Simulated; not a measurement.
# HfOs3W: what a guessed cell relaxes into, part 3 of 3

Aim: relax a trial structure of HfOs3W and see where it ends.

DFT PBE, scalar-relativistic, plane waves, PAW.

## Step 4: Full relaxation

The end of the coarse run is made exact in the group found at a tolerance of 0.06 Å and reduced to its primitive cell.

The input, input.yaml:

```yaml
crystal:
  lattice:
    - [4.6844106465, 0.0, 0.0]
    - [0.0, 4.6844106465, 0.0]
    - [0.0, 0.0, 4.6844106465]
  atoms:
    - { symbol: Hf, position: [0.0, 0.0, 0.0] }
    - { symbol: Os, position: [0.0, 0.5, 0.5] }
    - { symbol: Os, position: [0.5, 0.5, 0.0] }
    - { symbol: Os, position: [0.5, 0.0, 0.5] }
    - { symbol: W, position: [0.5, 0.5, 0.5] }
basis:
  ecutwfc: 420
kpoints:
  mp_grid: { grid: [8, 8, 8] }
hamiltonian:
  xc: pbe
scf:
  occupations: { method: gaussian, width: 0.1 }
output:
  forces: true
  stress: true
  eigenvalues: true
relax:
  adjacent_minimum: "off"
  f_tol: 0.01
  max_steps: 80
  cell: { stress_tol: 0.05 }
```

The run is started by

```
$ dft run input.yaml --threads 1 --pin off --max-ram 2048MiB --backend cpu --events-out ev --progress --plain --runs-dir out
```

Log (excerpt; [...] marks lines left out):

```text
Warning: RAYON_NUM_THREADS=1 ignored (pool sized by the plan → 1); use --threads N
[...]
Pseudopotentials: kind: paw
Pseudopotential: Hf, paw, valence charge 26, recommended cutoff 420 eV (normal), Hf.paw
Pseudopotential: Os, paw, valence charge 16, recommended cutoff 420 eV (normal), Os.paw
Pseudopotential: W, paw, valence charge 14, recommended cutoff 420 eV (normal), W.paw
Functional definition: PBE
[...]
Crystal: 5 atoms, lattice volume = 102.793 Å³
[...]
  cell:  # Å, volume = 102.3809 Å³
    - [4.678136852861268, -5.791582300211354e-34, -6.419766481290787e-35]
    - [-5.791582300211354e-34, 4.678136852861268, 0.0]
    - [-6.419766481290787e-35, 0.0, 4.678136852861268]
  atoms:
    - { symbol: Hf, position: [-1.5845867401517587e-36, 7.320683669360945e-37, -5.085666901103341e-38] }
    - { symbol: Os, position: [7.708800355589174e-37, 0.5, 0.5] }
    - { symbol: Os, position: [0.5, 0.5, 2.676666778902391e-39] }
    - { symbol: Os, position: [0.5, -3.720566837515825e-37, 0.5] }
    - { symbol: W, position: [0.5, 0.5, 0.5] }
```

It took 40 s on 1 thread of Arm Neoverse V2, shared host; peak memory 0.48 GiB.

Step by step:

```
step  energy from step 1 (eV/cell)  largest force component (eV/Å)  pressure (GPa)  volume (Å³)
   1                        0.0000                          0.0000           -0.73       102.79
   2                       -0.0003                          0.0000            0.71       101.98
   3                       -0.0011                          0.0000            0.00       102.38
   4                       -0.0010                          0.0000            0.00       102.38
```

Step 1 is the start. Step 4 repeats the geometry before it on a plane-wave basis chosen anew for that cell, so its energy need not be comparable with the rows above.

|  | before | after | change |
| --- | --- | --- | --- |
| a (Å) | 4.684 | 4.678 | -0.1 % |
| b (Å) | 4.684 | 4.678 | -0.1 % |
| c (Å) | 4.684 | 4.678 | -0.1 % |
| volume (Å³/atom) | 20.56 | 20.48 | -0.4 % |
| shortest distance (Å) | 2.342 | 2.339 | -0.1 % |
| space group (0.01 Å) | Pm-3m | Pm-3m | same |

The run keeps the 48 symmetry operations of the start, so it could not have lowered the symmetry.

## Step 5: Changed: xc revpbe, occupations.method cold, occupations.width 0.15, preconditioner resta, ecutwfc left out

The input, input.yaml:

```yaml
crystal:
  lattice:
    - [4.6781368529, 0.0, 0.0]
    - [0.0, 4.6781368529, 0.0]
    - [0.0, 0.0, 4.6781368529]
  atoms:
    - { symbol: Hf, position: [0.0, 0.0, 0.0] }
    - { symbol: Os, position: [0.0, 0.5, 0.5] }
    - { symbol: Os, position: [0.5, 0.5, 0.0] }
    - { symbol: Os, position: [0.5, 0.0, 0.5] }
    - { symbol: W, position: [0.5, 0.5, 0.5] }
kpoints:
  mp_grid: { grid: [8, 8, 8] }
hamiltonian:
  xc: revpbe
scf:
  occupations: { method: cold, width: 0.15 }
  mixing: { preconditioner: resta }
output:
  forces: true
  eigenvalues: true
  stress: true
```

The run is started by

```
$ dft run input.yaml --threads 1 --pin off --max-ram 2048MiB --backend cpu --events-out ev --progress --plain --runs-dir out
```

Log (excerpt; [...] marks lines left out):

```text
Warning: RAYON_NUM_THREADS=1 ignored (pool sized by the plan → 1); use --threads N
[...]
[... 4 set-up lines as earlier in the session ...]
Functional definition: revPBE
[...]
Crystal: 5 atoms, lattice volume = 102.381 Å³
[...]
  atom   2  Os     0.00000000     0.00000000    -0.00000000
  atom   3  Os     0.00000000     0.00000000    -0.00000000
  atom   4  Os     0.00000000    -0.00000000     0.00000000
  atom   5  W      0.00000000    -0.00000000    -0.00000000
[...]
--- Stress (GPa, compression-positive) ---
        1.874335       0.000000      -0.000000
        0.000000       1.874335       0.000000
        0.000000       0.000000       1.874335
  P = ⅓ Tr σ = 1.8743 GPa (18.743 kbar)
--- Band table (eV; the first three rows and the last of 35) ---
[...]
```

Run time: 10 s. Hardware: 1 thread of Arm Neoverse V2, shared host; peak memory 0.46 GiB.

```tsv
run	ending	energy change	pressure (GPa)	gap (eV)	force (eV/Å)	cycles	time
step 4	converged	-	0.0	0.00	0.00	-	40 s
variant	converged	not comparable	1.9	0.00	0.00	9	10 s
```

After a change of functional the difference of the totals has no physical meaning; the pressure goes from 0.0 to 1.9 GPa. The smearing changed too.

## Step 6: Results

The summary covers parts 1 to 3. Changes of volume or cell count from the first structure of part 1.

```
                              quantity                                                                      value
symmetry at the end (tolerance 0.05 Å)                                                space group Pm-3m (No. 221)
                     conventional cell  a = 4.678 Å, b = 4.678 Å, c = 4.678 Å, α = 90.00°, β = 90.00°, γ = 90.00°
                                volume                                                              20.48 Å³/atom
              energy over the elements                                                              +1.61 eV/atom
                       gap on the mesh                                                               none (metal)
```

In words: The space group Pm-3m (No. 221) is kept, and the volume per atom grows by 38.2 % from the first guess. With a positive formation energy it can't be a ground state. No finished test with a distortion of lower symmetry is shown, so the end may be a saddle point. Spin-orbit coupling is left out for Hf, Os, W.
